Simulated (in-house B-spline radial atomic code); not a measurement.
# Ac¹⁶⁺: excited configurations

How much energy does it take to promote electrons of Ac¹⁶⁺ to other shells? Each configuration is solved by itself and compared with the reference.

Program: in-house B-spline radial atomic code version 1. Level of theory: Dirac-Hartree-Fock, average of configuration, Fermi nucleus, basis-set limit. These are calculated values, not measurements, unless marked.

### 1 The atom as given

```
element       : actinium (Z = 89)
charge        : +16
electrons     : 73
configuration : [Xe] 4f14 5d5
Hamiltonian   : Dirac-Coulomb
nucleus       : Fermi, rms radius 5.670 fm
```

The outer shells:

[Xe] 4f14 5d5
```
[Xe] core
4f [↑↓][↑↓][↑↓][↑↓][↑↓][↑↓][↑↓]
5d [↑ ][↑ ][↑ ][↑ ][↑ ]
```

The boxes only draw the lowest term's filling; these runs average over all states of the configuration.

Settings, as recorded:

```ini
Z = 89
electrons = 73.0
configuration = [Xe] 4f14 5d5
hamiltonian = dirac
method = hf
spin_polarised = False
nucleus = fermi
rms_radius = 5.669742287528599
mass_number = 227
atomic_mass = 227.027750594
speed_of_light = 137.035999084
```

From the earlier run of the reference: total energy -25680.876474 hartree. Levels, eight at most:

```
orbital  occupation  energy (eV)  <r> (bohr)
  4d5/2           6      -960.66      0.3794
  4f5/2           6      -632.36      0.3714
  4f7/2           8      -623.19      0.3767
  5s1/2           2      -569.85      0.7008
  5p1/2           2      -505.74      0.7258
  5p3/2           4      -457.64      0.7886
  5d3/2           2      -364.25      0.8573
  5d5/2           3      -356.51      0.8774
```

### 2 Run with [Xe] 4f13 5d5 7d1

The settings differ from step 1 so:

```diff
@@ -2,3 +2,3 @@
 electrons = 73.0
-configuration = [Xe] 4f14 5d5
+configuration = [Xe] 4f13 5d5 7d1
 hamiltonian = dirac
```

From the run's result record (rounded, not every field):

```text
{
  "status": "converged",
  "scf [iteration, energy, orbital gradient]": [
    [1, -25612.9703256, 1.88],
    [2, -25652.8025573, 1.15],
    [3, -25662.2307274, 0.301],
    [4, -25662.9039412, 0.0795],
    [5, -25662.9473602, 0.0359],
    [6, -25662.9580808, 0.00352],
    [7, -25662.9581491, 0.000287],
    [8, -25662.9581495, 1.64e-05],
    [9, -25662.9581495, 4.81e-07]
  ],
  "energy [hartree]": {"total": -25662.9581495, "kinetic": 30873.1618431, "nuclear": -64845.1870842, "coulomb": 8732.41447025, "exact_exchange": -423.347378573},
  "breit [hartree]": {"gaunt": 37.1919, "retardation": -3.930197, "frequency_dependence": -0.8523279},
  "qed [hartree]": {"self_energy": 29.40024, "uehling": -6.977964, "wichmann_kroll": 0.3571778},
  "recoil [hartree]": 0.03595499,
  "total_with_corrections [hartree]": -25607.733371,
  "orbitals [hartree, bohr; first row names the columns]": [
    ["name", "occ", "eps", "<r>"],
    ["1s1/2", 2.0, -3963.892, 0.014332],
    ["2s1/2", 2.0, -748.08378, 0.059429],
    ["2p1/2", 2.0, -719.9691, 0.048394],
    ["2p3/2", 4.0, -600.3906, 0.058174],
    ["3s1/2", 2.0, -198.95702, 0.15438],
    ["3p1/2", 2.0, -186.25275, 0.14546],
    ["3p3/2", 4.0, -158.623, 0.16301],
    ["3d3/2", 4.0, -138.41789, 0.14109],
    ["3d5/2", 6.0, -132.7649, 0.14632],
    ["4s1/2", 2.0, -60.127438, 0.3359],
    ["4p1/2", 2.0, -54.413646, 0.33496],
    ["4p3/2", 4.0, -47.162672, 0.36842],
    ["4d3/2", 4.0, -37.947373, 0.36673],
    ["4d5/2", 6.0, -36.583983, 0.37707],
    ["5s1/2", 2.0, -21.797005, 0.69242],
    ["5p1/2", 2.0, -19.409674, 0.71573],
    ["5p3/2", 4.0, -17.574433, 0.77662],
    ["4f5/2", 5.5714, -24.594863, 0.36703],
    ["4f7/2", 7.4286, -24.251402, 0.37207],
    ["5d3/2", 2.0, -14.080637, 0.83914],
    ["5d5/2", 3.0, -13.779593, 0.85842],
    ["7d3/2", 0.4, -4.8801239, 2.4828],
    ["7d5/2", 0.6, -4.8253665, 2.5124]
  ],
  "sum_r [bohr^k]": {"-1": 728.7082, "1": 27.20148, "2": 21.23437},
  "energy_minus_base [hartree]": 17.9183242,
  "energy_minus_base_with_corrections [hartree]": 17.9284456
}
```

It took 1.5 s on 1 thread, shared host.

energy_minus_base is the energy less that of the reference run.

### 3 [Xe] 4f14 5d4 9p1

The settings differ from step 2 so:

```diff
@@ -2,3 +2,3 @@
 electrons = 73.0
-configuration = [Xe] 4f13 5d5 7d1
+configuration = [Xe] 4f14 5d4 9p1
 hamiltonian = dirac
```

Main fields:

```text
{
  "status": "converged",
  "scf [iteration, energy, orbital gradient]": [
    [1, -25624.1697229, 1.93],
    [2, -25660.3317818, 1.14],
    [3, -25669.8960252, 0.282],
    [4, -25670.5182, 0.0751],
    [5, -25670.5549945, 0.0333],
    [6, -25670.5645873, 0.00411],
    [7, -25670.5646965, 0.000302],
    [8, -25670.564697, 1.79e-05],
    [9, -25670.564697, 4.66e-07]
  ],
  "energy [hartree]": {"total": -25670.5646969, "kinetic": 30878.834232, "nuclear": -64892.8863715, "coulomb": 8769.47639399, "exact_exchange": -425.988951409},
  "breit [hartree]": {"gaunt": 37.17894, "retardation": -3.927329, "frequency_dependence": -0.8518695},
  "qed [hartree]": {"self_energy": 29.39635, "uehling": -6.977403, "wichmann_kroll": 0.3571491},
  "recoil [hartree]": 0.03593414,
  "total_with_corrections [hartree]": -25615.3529254,
  "orbitals [hartree, bohr; first row names the columns]": [
    ["name", "occ", "eps", "<r>"],
    ["1s1/2", 2.0, -3963.3413, 0.014332],
    ["2s1/2", 2.0, -747.4636, 0.059425],
    ["2p1/2", 2.0, -719.36641, 0.048391],
    ["2p3/2", 4.0, -599.77084, 0.058169],
    ["3s1/2", 2.0, -198.23775, 0.15438],
    ["3p1/2", 2.0, -185.54124, 0.14546],
    ["3p3/2", 4.0, -157.91047, 0.16302],
    ["3d3/2", 4.0, -137.71661, 0.14111],
    ["3d5/2", 6.0, -132.06069, 0.14635],
    ["4s1/2", 2.0, -59.591438, 0.33675],
    ["4p1/2", 2.0, -53.884977, 0.33595],
    ["4p3/2", 4.0, -46.689165, 0.36975],
    ["4d3/2", 4.0, -37.487644, 0.36859],
    ["4d5/2", 6.0, -36.138808, 0.37908],
    ["5s1/2", 2.0, -21.669184, 0.69733],
    ["5p1/2", 2.0, -19.287789, 0.72143],
    ["5p3/2", 4.0, -17.491553, 0.78306],
    ["4f5/2", 6.0, -24.07939, 0.37076],
    ["4f7/2", 8.0, -23.741617, 0.37597],
    ["5d3/2", 1.6, -14.065581, 0.84811],
    ["5d5/2", 2.4, -13.773979, 0.86746],
    ["9p1/2", 0.33333, -2.9428808, 4.3008],
    ["9p3/2", 0.66667, -2.8424055, 4.4541]
  ],
  "sum_r [bohr^k]": {"-1": 729.2441, "1": 28.7886, "2": 35.40537},
  "energy_minus_base [hartree]": 10.3117767,
  "energy_minus_base_with_corrections [hartree]": 10.3088913
}
```

It took 1.5 s on 1 thread, shared host.

### 4 Configuration [Kr] 4d10 4f14 5s2 5p5 5d5 6p1

The settings differ from step 3 so:

```diff
@@ -2,3 +2,3 @@
 electrons = 73.0
-configuration = [Xe] 4f14 5d4 9p1
+configuration = [Kr] 4d10 4f14 5s2 5p5 5d5 6p1
 hamiltonian = dirac
```

Main fields:

```text
{
  "status": "converged",
  "scf [iteration, energy, orbital gradient]": [
    [1, -25626.2125053, 1.92],
    [2, -25661.7635876, 1.29],
    [3, -25671.7582504, 0.314],
    [4, -25672.3877091, 0.0757],
    [5, -25672.4237281, 0.0362],
    [6, -25672.4332962, 0.00423],
    [7, -25672.4333945, 0.000279],
    [8, -25672.4333948, 1.33e-05],
    [9, -25672.4333948, 5.01e-07]
  ],
  "energy [hartree]": {"total": -25672.4333948, "kinetic": 30879.0773827, "nuclear": -64923.1663826, "coulomb": 8796.77602432, "exact_exchange": -425.120419214},
  "breit [hartree]": {"gaunt": 37.16694, "retardation": -3.925747, "frequency_dependence": -0.8509055},
  "qed [hartree]": {"self_energy": 29.39371, "uehling": -6.977145, "wichmann_kroll": 0.3571321},
  "recoil [hartree]": 0.03594101,
  "total_with_corrections [hartree]": -25617.2334675,
  "orbitals [hartree, bohr; first row names the columns]": [
    ["name", "occ", "eps", "<r>"],
    ["1s1/2", 2.0, -3962.9831, 0.014332],
    ["2s1/2", 2.0, -747.06712, 0.059425],
    ["2p1/2", 2.0, -718.97333, 0.048391],
    ["2p3/2", 4.0, -599.37385, 0.05817],
    ["3s1/2", 2.0, -197.84115, 0.15439],
    ["3p1/2", 2.0, -185.14185, 0.14547],
    ["3p3/2", 4.0, -157.51299, 0.16304],
    ["3d3/2", 4.0, -137.32208, 0.14111],
    ["3d5/2", 6.0, -131.66656, 0.14635],
    ["4s1/2", 2.0, -59.200848, 0.33678],
    ["4p1/2", 2.0, -53.492542, 0.33626],
    ["4p3/2", 4.0, -46.297174, 0.37021],
    ["4d3/2", 4.0, -37.107064, 0.3685],
    ["4d5/2", 6.0, -35.758825, 0.37902],
    ["4f5/2", 6.0, -23.695495, 0.37075],
    ["4f7/2", 8.0, -23.35825, 0.37598],
    ["5s1/2", 2.0, -21.209048, 0.6972],
    ["5p1/2", 1.6667, -18.920861, 0.7212],
    ["5p3/2", 3.3333, -17.133851, 0.78292],
    ["5d3/2", 2.0, -13.643882, 0.85074],
    ["5d5/2", 3.0, -13.350785, 0.87009],
    ["6p1/2", 0.33333, -9.3120951, 1.3575],
    ["6p3/2", 0.66667, -8.7361898, 1.4497]
  ],
  "sum_r [bohr^k]": {"-1": 729.5843, "1": 25.91561, "2": 16.27744},
  "energy_minus_base [hartree]": 8.44307887,
  "energy_minus_base_with_corrections [hartree]": 8.4283492
}
```

Wall time 1.5 s (1 thread, shared host).

### 5 Configuration [Xe] 4f14 5d4 7p1

The settings differ from step 4 so:

```diff
@@ -2,3 +2,3 @@
 electrons = 73.0
-configuration = [Kr] 4d10 4f14 5s2 5p5 5d5 6p1
+configuration = [Xe] 4f14 5d4 7p1
 hamiltonian = dirac
```

Main fields:

```text
{
  "status": "converged",
  "scf [iteration, energy, orbital gradient]": [
    [1, -25627.1122541, 1.92],
    [2, -25662.9351934, 1.14],
    [3, -25672.6549164, 0.28],
    [4, -25673.2795015, 0.0746],
    [5, -25673.315864, 0.0329],
    [6, -25673.325447, 0.0042],
    [7, -25673.3255623, 0.000293],
    [8, -25673.3255628, 1.51e-05],
    [9, -25673.3255628, 4.45e-07]
  ],
  "energy [hartree]": {"total": -25673.3255628, "kinetic": 30881.817223, "nuclear": -64915.8799314, "coulomb": 8786.78431761, "exact_exchange": -426.047172029},
  "breit [hartree]": {"gaunt": 37.18187, "retardation": -3.927796, "frequency_dependence": -0.8519875},
  "qed [hartree]": {"self_energy": 29.39659, "uehling": -6.977409, "wichmann_kroll": 0.35715},
  "recoil [hartree]": 0.03593777,
  "total_with_corrections [hartree]": -25618.1111984,
  "orbitals [hartree, bohr; first row names the columns]": [
    ["name", "occ", "eps", "<r>"],
    ["1s1/2", 2.0, -3963.0847, 0.014332],
    ["2s1/2", 2.0, -747.2131, 0.059426],
    ["2p1/2", 2.0, -719.11506, 0.048391],
    ["2p3/2", 4.0, -599.52046, 0.05817],
    ["3s1/2", 2.0, -197.99269, 0.15439],
    ["3p1/2", 2.0, -185.2961, 0.14546],
    ["3p3/2", 4.0, -157.66589, 0.16303],
    ["3d3/2", 4.0, -137.47079, 0.14111],
    ["3d5/2", 6.0, -131.81506, 0.14635],
    ["4s1/2", 2.0, -59.351988, 0.33676],
    ["4p1/2", 2.0, -53.645766, 0.33596],
    ["4p3/2", 4.0, -46.450869, 0.36977],
    ["4d3/2", 4.0, -37.248588, 0.36863],
    ["4d5/2", 6.0, -35.900036, 0.37913],
    ["5s1/2", 2.0, -21.443266, 0.69758],
    ["5p1/2", 2.0, -19.063095, 0.72174],
    ["5p3/2", 4.0, -17.269335, 0.78353],
    ["4f5/2", 6.0, -23.840291, 0.37084],
    ["4f7/2", 8.0, -23.502637, 0.37606],
    ["5d3/2", 1.6, -13.845105, 0.84908],
    ["5d5/2", 2.4, -13.554287, 0.8685],
    ["7p1/2", 0.33333, -5.8235516, 2.1695],
    ["7p3/2", 0.66667, -5.5441287, 2.2802]
  ],
  "sum_r [bohr^k]": {"-1": 729.5025, "1": 26.63768, "2": 19.43952},
  "energy_minus_base [hartree]": 7.5509109,
  "energy_minus_base_with_corrections [hartree]": 7.55061824
}
```

Wall time 1.5 s (1 thread, shared host).

### 6 [Xe] 4f13 5d5 8p1

The settings differ from step 5 so:

```diff
@@ -2,3 +2,3 @@
 electrons = 73.0
-configuration = [Xe] 4f14 5d4 7p1
+configuration = [Xe] 4f13 5d5 8p1
 hamiltonian = dirac
```

Main fields:

```text
{
  "status": "converged",
  "scf [iteration, energy, orbital gradient]": [
    [1, -25611.960501, 1.88],
    [2, -25651.5803646, 1.16],
    [3, -25661.3008295, 0.298],
    [4, -25661.983139, 0.0794],
    [5, -25662.0264065, 0.0355],
    [6, -25662.0372099, 0.00366],
    [7, -25662.0372829, 0.000279],
    [8, -25662.0372833, 1.42e-05],
    [9, -25662.0372833, 4.94e-07]
  ],
  "energy [hartree]": {"total": -25662.0372833, "kinetic": 30872.4533099, "nuclear": -64836.289061, "coulomb": 8725.12251951, "exact_exchange": -423.324051727},
  "breit [hartree]": {"gaunt": 37.19297, "retardation": -3.930325, "frequency_dependence": -0.85246},
  "qed [hartree]": {"self_energy": 29.40065, "uehling": -6.978015, "wichmann_kroll": 0.3571809},
  "recoil [hartree]": 0.03595348,
  "total_with_corrections [hartree]": -25606.8113219,
  "orbitals [hartree, bohr; first row names the columns]": [
    ["name", "occ", "eps", "<r>"],
    ["1s1/2", 2.0, -3963.9947, 0.014332],
    ["2s1/2", 2.0, -748.19097, 0.059429],
    ["2p1/2", 2.0, -720.07598, 0.048394],
    ["2p3/2", 4.0, -600.49783, 0.058174],
    ["3s1/2", 2.0, -199.06211, 0.15438],
    ["3p1/2", 2.0, -186.35831, 0.14546],
    ["3p3/2", 4.0, -158.72803, 0.163],
    ["3d3/2", 4.0, -138.52298, 0.14109],
    ["3d5/2", 6.0, -132.86983, 0.14632],
    ["4s1/2", 2.0, -60.229092, 0.33589],
    ["4p1/2", 2.0, -54.515348, 0.33495],
    ["4p3/2", 4.0, -47.26391, 0.3684],
    ["4d3/2", 4.0, -38.04742, 0.36672],
    ["4d5/2", 6.0, -36.683853, 0.37706],
    ["5s1/2", 2.0, -21.891592, 0.69227],
    ["5p1/2", 2.0, -19.503501, 0.71555],
    ["5p3/2", 4.0, -17.667245, 0.77637],
    ["4f5/2", 5.5714, -24.695384, 0.36698],
    ["4f7/2", 7.4286, -24.35183, 0.37202],
    ["5d3/2", 2.0, -14.170841, 0.83898],
    ["5d5/2", 3.0, -13.869389, 0.85823],
    ["8p1/2", 0.33333, -4.0335557, 3.1347],
    ["8p3/2", 0.66667, -3.8724973, 3.2664]
  ],
  "sum_r [bohr^k]": {"-1": 728.6082, "1": 27.91992, "2": 25.80803},
  "energy_minus_base [hartree]": 18.8391903,
  "energy_minus_base_with_corrections [hartree]": 18.8504947
}
```

It took 1.6 s on 1 thread, shared host.

Radial density 4πr²n(r) and radial functions P(r) = rR(r):

```
r (bohr)      4πr²n   4f7/2    5d5/2    8p3/2
 0.00179      40.61  0.0000   0.0001   0.0024
 0.00284      68.07  0.0000   0.0003   0.0055
 0.00450      102.2  0.0000   0.0010   0.0122
 0.00714      130.2  0.0001   0.0036   0.0257
  0.0113      133.3  0.0004   0.0121   0.0504
  0.0180      119.5  0.0023   0.0390   0.0874
  0.0285      140.0  0.0114   0.1108   0.1193
  0.0452      170.8  0.0510   0.2643   0.0948
  0.0716      138.7  0.1922   0.4661  -0.0376
   0.114      162.2  0.5778   0.4430  -0.1663
   0.180      115.2  1.2311  -0.1509  -0.0003
   0.286      112.2  1.7099  -0.7329   0.2314
   0.453      64.43  1.3488   0.0289  -0.1368
   0.719      29.28  0.5075   1.2207  -0.1999
    1.14      6.845  0.0678   0.8708   0.4199
    1.81     0.3160  0.0018   0.1316  -0.4404
    2.87     0.1945  0.0000   0.0024   0.3863
    4.55     0.1600  0.0000   0.0000   0.4213
    7.21  5.639e-05  0.0000   0.0000   0.0084
    11.4  3.556e-11  0.0000   0.0000   0.0000
```

On the record's full grid the radial density has clear maxima near r = 0.0090, 0.045, 0.11, 0.29, 3.6 bohr.

### 7 Energies above the reference

| net move | configuration | energy above the reference (eV) | with Breit, QED, recoil (eV) | largest <r> (bohr) |
| --- | --- | --- | --- | --- |
| 5d → 7p | [Xe] 4f14 5d4 7p1 | 205.47 | 205.46 | 2.28 |
| 5p → 6p | [Kr] 4d10 4f14 5s2 5p5 5d5 6p1 | 229.75 | 229.35 | 1.45 |
| 5d → 9p | [Xe] 4f14 5d4 9p1 | 280.60 | 280.52 | 4.45 |
| 4f → 7d | [Xe] 4f13 5d5 7d1 | 487.58 | 487.86 | 2.51 |
| 4f → 8p | [Xe] 4f13 5d5 8p1 | 512.64 | 512.95 | 3.27 |

Quantum defects of the promoted electron, δ = n − ζ/√(−2ε) with ζ = 17 and ε its orbital energy in hartree:

| promotion | δ |
| --- | --- |
| 5d → 7p | 1.937 |
| 5p → 6p | 1.977 |
| 5d → 9p | 1.912 |
| 4f → 7d | 1.540 |
| 4f → 8p | 1.933 |

At the bottom stands 5d → 7p (205.47 eV), at the top 4f → 8p (512.64 eV). Koopmans' estimate of the ionisation threshold is 356.51 eV; 2 configurations exceed it and could autoionise. The defect is largest for 6p (1.98) and least for 7d (1.54): low angular momentum penetrates the core, high angular momentum stays outside it. Two partly filled shells share a symmetry and can mix in the average, which may lower the energy, for: 5p → 6p; 4f → 7d. These are averages over configurations, without correlation, not spectroscopic levels.
